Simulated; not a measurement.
# SiC: a line through a two-coordinate scan

Aim: follow the energy of SiC (P6_3mc, No. 186; 8 atoms in the cell) along one coordinate, amplitude of mode 4 (188 cm⁻¹), with the other held at strain +e along z and -e/2 along x and y = 2.33 %.

Computed with an electronic-structure code (DFT PBEsol, scalar-relativistic, plane waves, PAW, unless a step's input says otherwise).

13 further runs of the same task are left out: 13 set aside as unsound or not needed. Runs told in other sessions of the task aren't counted.

**1. The system as given**

The structure is hexagonal, space group P6_3mc (No. 186). Conventional cell: a = 3.078 Å, b = 3.078 Å, c = 10.076 Å, α = 90.00°, β = 90.00°, γ = 120.00°. Si (site symmetry 3m) has 4 C at 1.89 Å in its first shell of neighbours. Si (site symmetry 3m) is surrounded by 4 C at 1.88 to 1.89 Å. Around C (site symmetry 3m) lie 4 Si at 1.88 to 1.89 Å. Around C (site symmetry 3m) lie 4 Si at 1.89 Å.

Coordinates:

```
Si C
1.0
     3.07807    0.00000    0.00000
    -1.53903    2.66568    0.00000
     0.00000    0.00000   10.07581
Si C
4 4
Cartesian
  1.5390 0.8886 9.4494
  0.0000 1.7771 4.4115
  0.0000 0.0000 6.9311
  0.0000 0.0000 1.8932
  1.5390 0.8886 7.5550
  0.0000 1.7771 2.5171
  0.0000 0.0000 5.0425
  0.0000 0.0000 0.0046
```

It goes back to an entry of the Materials Project.

It is the result of an earlier relaxation at this level (volume 10.33 Å³/atom; gap on the mesh: 2.12 eV).

**2. Plan of the line**

The energy is mapped over a normal mode and a strain (zone-centre modes of the cell shown) (x along [1 0 0], y along [1 2 0], z along [0 0 1] of the conventional cell).

First coordinate, amplitude of mode 4 (188 cm⁻¹), largest displacement in the unstrained cell: 11 values from −0.141 Å. Second coordinate, strain +e along z and -e/2 along x and y: 7 values from −7.00 %.

Nothing else is relaxed (the pattern is fixed in fractional coordinates). Energies count from the relaxed high-symmetry cell. Points are written as (first, second).

The modes come from a phonon run on the reference cell, made beforehand.

Displacement patterns for an amplitude of 1 (Å):

| atom | x1 | y1 | z1 |
| --- | --- | --- | --- |
| Si1 | 1.000 | 0.000 | 0.000 |
| Si2 | -1.000 | 0.000 | 0.000 |
| Si3 | -0.437 | 0.000 | 0.000 |
| Si4 | 0.437 | 0.000 | 0.000 |
| C5 | -0.305 | 0.000 | 0.000 |
| C6 | 0.305 | 0.000 | 0.000 |
| C7 | -0.991 | 0.000 | 0.000 |
| C8 | 0.991 | 0.000 | 0.000 |

**3. Point (−0.141 Å, 2.33 %)**

The input, input.yaml:

```yaml
crystal:
  lattice:
    - [3.0422075749, 0.0, 0.0]
    - [-1.5211037874, 2.6346290434, 0.0]
    - [0.0, 0.0, 10.3105753774]
  atoms:
    - { symbol: Si, position: [0.6208586978, 0.3333333333, 0.9378278417] }
    - { symbol: Si, position: [0.3791413022, 0.6666666667, 0.4378278417] }
    - { symbol: Si, position: [0.0200261305, 0.0, 0.6878973493] }
    - { symbol: Si, position: [-0.0200261305, 0.0, 0.1878973493] }
    - { symbol: C, position: [0.6806343695, 0.3333333333, 0.7498191684] }
    - { symbol: C, position: [0.3193656305, 0.6666666667, 0.2498191684] }
    - { symbol: C, position: [0.0453855368, 0.0, 0.5004546406] }
    - { symbol: C, position: [-0.0453855368, 0.0, 0.0004546406] }
basis:
  ecutwfc: 520.0
kpoints:
  mp_grid: { grid: [12, 12, 4] }
hamiltonian:
  xc: pbesol
  pseudopotentials: { kind: paw, paw: { folder: soft_1 } }
scf:
  occupations: { method: gaussian, width: 0.05 }
output:
  forces: true
  stress: true
  eigenvalues: true
```

Started as:

```bash
> dft run input.yaml --threads 2 --pin off --max-ram 4096MiB --backend cpu --events-out ev --progress --plain --runs-dir out
```

What it wrote, cut to the lines that bear on the results:

```text
Warning: <dir> the record states the generating functional pbe (its physics header spells it `PBE`), which answers neither for hamiltonian.xc's functional nor for the pbesol family's — results may be inconsistent (PPs are generated against a specific XC)
[...]
Warning: RAYON_NUM_THREADS=2 ignored (pool sized by the plan → 2); use --threads N
[...]
Pseudopotentials: kind: paw
Pseudopotential: Si, paw, valence charge 4, recommended cutoff 420 eV (normal), <dir>
Pseudopotential: C, paw, valence charge 4, recommended cutoff 420 eV (normal), <dir>
Functional definition: PBEsol
[...]
Crystal: 8 atoms, lattice volume = 82.640 Å³
Basis set: ecut = 520 eV, 2223 PW (Γ), exchange–correlation on 48×48×160 points (8 copies of the dense FFT grid, shifted against one another)
Bands: 24, of which v1, the nominal top of the filled ones, is band 16 counted from 1 (15 counted from 0)
Symmetry: 2 space group operations
Space group: P21 (ITA 4), of the structure as read, at distance tolerance 4.4e-5 Å
k-points: 222 of 576 (time reversal used)
[...]
SCF iter   1: F=—  HF=-3480.378323 eV  |F-HF|=—  |Δ(HF+E_count)|=         —  Δρ=1.34e-1  dr2=1.80e1  ethr=3.10e-3  ⟨swp⟩=6.7  Hψ=31052  notcnv=0  defer=4
[...]
SCF iter   8: F=-3474.625927 eV  HF=-3474.625927 eV  |F-HF|=1.54e-9  |Δ(HF+E_count)|=   8.85e-8  Δρ=3.21e-6  dr2=4.03e-9  ethr=3.13e-10  ⟨swp⟩=13.5  Hψ=29574  notcnv=0
[...]
SCF converged after 8 iterations
Free energy (F): -3474.625927 eV
[...]
E sigma→0 (E₀):  -3474.625927 eV
Fermi energy:    10.519552 eV
[...]
--- Forces (eV/Å), atoms counted from 1 ---
  atom   1  Si     0.51782884     0.01688841    -0.29272839
  atom   2  Si    -0.51782884    -0.01688841    -0.29272839
  atom   3  Si    -0.22659707    -0.01841133    -0.31962228
  atom   4  Si     0.22659707     0.01841133    -0.31962228
  atom   5  C     -0.06307829     0.03320695     0.34026908
  atom   6  C      0.06307829    -0.03320695     0.34026908
  atom   7  C     -0.21492740     0.00454979     0.27204744
  atom   8  C      0.21492740    -0.00454979     0.27204744
[...]
--- Stress (GPa, compression-positive) ---
        6.236624       0.450419       0.000000
        0.450422       6.829473       0.000000
        0.000000       0.000000     -11.863232
  P = ⅓ Tr σ = 0.4010 GPa (4.010 kbar)
--- Band table (eV; the first three rows and the last of 222) ---
  k-point 0: bands = ["-6.0100", "-4.8901", "-4.8637", "-2.6821", "0.7854", "4.8445", "4.8950", "8.4937", "8.5750", "8.8745", "8.9116", "8.9789", "9.1525", "9.4071", "9.4847", "9.6253", "14.9970", "15.1772", "15.5347", "16.0836", "16.4974", "16.6285", "16.7558"]
[...]
```

It took 17 s on 2 threads of Intel Xeon Platinum 8488C (Sapphire Rapids), shared host; peak memory 0.77 GiB.

On the map this point reads 0.23 eV.

**4. Grid point (−0.113 Å, 2.33 %)**

The input, input.yaml:

```yaml
crystal:
  lattice:
    - [3.0422075749, 0.0, 0.0]
    - [-1.5211037874, 2.6346290434, 0.0]
    - [0.0, 0.0, 10.3105753774]
  atoms:
    - { symbol: Si, position: [0.6300202915, 0.3333333333, 0.9378278417] }
    - { symbol: Si, position: [0.3699797085, 0.6666666667, 0.4378278417] }
    - { symbol: Si, position: [0.0160209044, 0.0, 0.6878973493] }
    - { symbol: Si, position: [-0.0160209044, 0.0, 0.1878973493] }
    - { symbol: C, position: [0.6778408289, 0.3333333333, 0.7498191684] }
    - { symbol: C, position: [0.3221591711, 0.6666666667, 0.2498191684] }
    - { symbol: C, position: [0.0363084294, 0.0, 0.5004546406] }
    - { symbol: C, position: [-0.0363084294, 0.0, 0.0004546406] }
basis:
  ecutwfc: 520.0
kpoints:
  mp_grid: { grid: [12, 12, 4] }
hamiltonian:
  xc: pbesol
  pseudopotentials: { kind: paw, paw: { folder: soft_1 } }
scf:
  occupations: { method: gaussian, width: 0.05 }
output:
  forces: true
  stress: true
  eigenvalues: true
  write_density: true
  write_potential: true
  elf: true
  volumetric_format: npy
```

Started as:

```bash
> dft run input.yaml --threads 2 --pin off --max-ram 4096MiB --backend cpu --events-out ev --progress --plain --runs-dir out
```

What it wrote, cut to the lines that bear on the results:

```text
[...]
SCF converged after 8 iterations
Free energy (F): -3474.668548 eV
[...]
E sigma→0 (E₀):  -3474.668548 eV
Fermi energy:    10.524553 eV
[...]
--- Forces (eV/Å), atoms counted from 1 ---
  atom   1  Si     0.41549799     0.01088419    -0.28301145
  atom   2  Si    -0.41549799    -0.01088419    -0.28301145
  atom   3  Si    -0.18167959    -0.01182195    -0.31517395
  atom   4  Si     0.18167959     0.01182195    -0.31517395
  atom   5  C     -0.05062235     0.02125129     0.32628133
  atom   6  C      0.05062235    -0.02125129     0.32628133
  atom   7  C     -0.17124871     0.00291743     0.27186953
  atom   8  C      0.17124871    -0.00291743     0.27186953
[...]
--- Stress (GPa, compression-positive) ---
        6.416217       0.363971       0.000000
        0.363973       6.795975       0.000000
        0.000000       0.000000     -11.887465
  P = ⅓ Tr σ = 0.4416 GPa (4.416 kbar)
--- Band table (eV; the first three rows and the last of 222) ---
  k-point 0: bands = ["-6.0108", "-4.8902", "-4.8651", "-2.6823", "0.7814", "4.8436", "4.8872", "8.4964", "8.5615", "8.8993", "8.9197", "8.9782", "9.1376", "9.3723", "9.5022", "9.6151", "14.9965", "15.1875", "15.5450", "16.1019", "16.5337", "16.6472", "16.7565", "16.8926"]
[...]
```

Run time: 21 s. Hardware: 2 threads of Intel Xeon Platinum 8488C (Sapphire Rapids), shared host; peak memory 0.77 GiB.

Density in a lattice plane of the grid's cell (edges 3.04 and 10.31 Å, at 0.000 of the third edge), which holds Si and C.

Ten even steps from ' ' (0.10 e/Å³) to '@' (1.74 e/Å³):
```
##++--....::==**
......      ....
                
      ......    
  ..::::::::::..
    ::::::::::..
......      ....
----..        ::
%%##--..    ..++
%%@@**::....--%%
##**==::....--++
......      ....
                
      ......    
  ..::::::::::..
  ..::::::::::  
......      ....
--::        ..--
%%++..    ..--##
%%%%--....::**@@
```
Columns run along the first of these edges and rows up along the second, over one cell in 8 and 20 even steps from the bottom left corner. Atoms in the plane (fractional): Si at (0.02, 0.69), Si at (0.98, 0.19), C at (0.04, 0.50), C at (0.96, 0.00).

ELF in the same plane.

Ten even steps from ' ' (0.01) to '@' (0.91):
```
**%%@@**==%%@@##
==++++--::======
    ..--==--..  
..::==++**++==::
..==##%%####%%++
==::##%%##%%%%--
==----==--====--
@@@@**::  ..==%%
##%%##++..::**%%
  ..%%%%==++%%##
**##@@%%==**@@%%
========::--++++
    ..--==--..  
..::==++**++==::
..++%%####%%##==
==--%%%%##%%##::
==--====--==----
@@%%==..  ::**@@
##%%**::..++##%%
  ##%%++==%%%%..
```
Columns run along the first of these edges and rows up along the second, over one cell in 8 and 20 even steps from the bottom left corner. Atoms in the plane (fractional): Si at (0.02, 0.69), Si at (0.98, 0.19), C at (0.04, 0.50), C at (0.96, 0.00).

Both are smooth fields of the valence electrons: close to the nuclei they are not physical.

Maxima of ELF outside the ion cores: 0.93 on the C–Si line, 0.9 Å from C.

Energy on the map's scale: 0.19 eV.

**5. Point (−0.085 Å, 2.33 %)**

The input, input.yaml:

```yaml
crystal:
  lattice:
    - [3.0422075749, 0.0, 0.0]
    - [-1.5211037874, 2.6346290434, 0.0]
    - [0.0, 0.0, 10.3105753774]
  atoms:
    - { symbol: Si, position: [0.6391818853, 0.3333333333, 0.9378278417] }
    - { symbol: Si, position: [0.3608181147, 0.6666666667, 0.4378278417] }
    - { symbol: Si, position: [0.0120156783, 0.0, 0.6878973493] }
    - { symbol: Si, position: [-0.0120156783, 0.0, 0.1878973493] }
    - { symbol: C, position: [0.6750472883, 0.3333333333, 0.7498191684] }
    - { symbol: C, position: [0.3249527117, 0.6666666667, 0.2498191684] }
    - { symbol: C, position: [0.0272313221, 0.0, 0.5004546406] }
    - { symbol: C, position: [-0.0272313221, 0.0, 0.0004546406] }
basis:
  ecutwfc: 520.0
kpoints:
  mp_grid: { grid: [12, 12, 4] }
hamiltonian:
  xc: pbesol
  pseudopotentials: { kind: paw, paw: { folder: soft_1 } }
scf:
  occupations: { method: gaussian, width: 0.05 }
output:
  forces: true
  stress: true
  eigenvalues: true
```

Started as:

```bash
> dft run input.yaml --threads 2 --pin off --max-ram 4096MiB --backend cpu --events-out ev --progress --plain --runs-dir out
```

What it wrote, cut to the lines that bear on the results:

```text
[...]
SCF converged after 8 iterations
Free energy (F): -3474.701730 eV
[...]
E sigma→0 (E₀):  -3474.701730 eV
Fermi energy:    10.528930 eV
[...]
--- Forces (eV/Å), atoms counted from 1 ---
  atom   1  Si     0.31232428     0.00615577    -0.27513685
  atom   2  Si    -0.31232428    -0.00615577    -0.27513685
  atom   3  Si    -0.13649420    -0.00666681    -0.31168827
  atom   4  Si     0.13649420     0.00666681    -0.31168827
  atom   5  C     -0.03803869     0.01195322     0.31503490
  atom   6  C      0.03803869    -0.01195322     0.31503490
  atom   7  C     -0.12802724     0.00164384     0.27175337
  atom   8  C      0.12802724    -0.00164384     0.27175337
[...]
--- Stress (GPa, compression-positive) ---
        6.555830       0.275123       0.000000
        0.275125       6.769583       0.000000
        0.000000       0.000000     -11.903891
  P = ⅓ Tr σ = 0.4738 GPa (4.738 kbar)
--- Band table (eV; the first three rows and the last of 222) ---
  k-point 0: bands = ["-6.0114", "-4.8903", "-4.8662", "-2.6825", "0.7783", "4.8429", "4.8810", "8.5002", "8.5491", "8.9137", "8.9318", "8.9839", "9.1209", "9.3430", "9.5190", "9.6039", "14.9953", "15.1964", "15.5531", "16.1161", "16.5727", "16.6663", "16.7535"]
[...]
```

It took 17 s on 2 threads of Intel Xeon Platinum 8488C (Sapphire Rapids), shared host; peak memory 0.77 GiB.

On the map this point reads 0.15 eV.

**6. Point (−0.056 Å, 2.33 %)**

The input, input.yaml:

```yaml
crystal:
  lattice:
    - [3.0422075749, 0.0, 0.0]
    - [-1.5211037874, 2.6346290434, 0.0]
    - [0.0, 0.0, 10.3105753774]
  atoms:
    - { symbol: Si, position: [0.6483434791, 0.3333333333, 0.9378278417] }
    - { symbol: Si, position: [0.3516565209, 0.6666666667, 0.4378278417] }
    - { symbol: Si, position: [0.0080104522, 0.0, 0.6878973493] }
    - { symbol: Si, position: [-0.0080104522, 0.0, 0.1878973493] }
    - { symbol: C, position: [0.6722537478, 0.3333333333, 0.7498191684] }
    - { symbol: C, position: [0.3277462522, 0.6666666667, 0.2498191684] }
    - { symbol: C, position: [0.0181542147, 0.0, 0.5004546406] }
    - { symbol: C, position: [-0.0181542147, 0.0, 0.0004546406] }
basis:
  ecutwfc: 520.0
kpoints:
  mp_grid: { grid: [12, 12, 4] }
hamiltonian:
  xc: pbesol
  pseudopotentials: { kind: paw, paw: { folder: soft_1 } }
scf:
  occupations: { method: gaussian, width: 0.05 }
output:
  forces: true
  stress: true
  eigenvalues: true
```

Started as:

```bash
> dft run input.yaml --threads 2 --pin off --max-ram 4096MiB --backend cpu --events-out ev --progress --plain --runs-dir out
```

What it wrote, cut to the lines that bear on the results:

```text
[...]
SCF converged after 8 iterations
Free energy (F): -3474.725448 eV
[...]
E sigma→0 (E₀):  -3474.725448 eV
Fermi energy:    10.532701 eV
[...]
--- Forces (eV/Å), atoms counted from 1 ---
  atom   1  Si     0.20854290     0.00274665    -0.26933811
  atom   2  Si    -0.20854290    -0.00274665    -0.26933811
  atom   3  Si    -0.09110772    -0.00296829    -0.30918529
  atom   4  Si     0.09110772     0.00296829    -0.30918529
  atom   5  C     -0.02538571     0.00531196     0.30680143
  atom   6  C      0.02538571    -0.00531196     0.30680143
  atom   7  C     -0.08515455     0.00073147     0.27168341
  atom   8  C      0.08515455    -0.00073147     0.27168341
[...]
--- Stress (GPa, compression-positive) ---
        6.655509       0.184446       0.000000
        0.184447       6.750553       0.000000
        0.000000       0.000000     -11.914294
  P = ⅓ Tr σ = 0.4973 GPa (4.973 kbar)
--- Band table (eV; the first three rows and the last of 222) ---
  k-point 0: bands = ["-6.0118", "-4.8905", "-4.8670", "-2.6826", "0.7760", "4.8424", "4.8766", "8.5053", "8.5379", "8.9216", "8.9383", "9.0015", "9.1015", "9.3208", "9.5352", "9.5918", "14.9940", "15.2032", "15.5590", "16.1262", "16.6144", "16.6855", "16.7465"]
[...]
```

Wall time 18 s (2 threads of Intel Xeon Platinum 8488C (Sapphire Rapids), shared host); peak memory 0.76 GiB.

On the map this point reads 0.13 eV.

(Continued in part 2 of 2.)
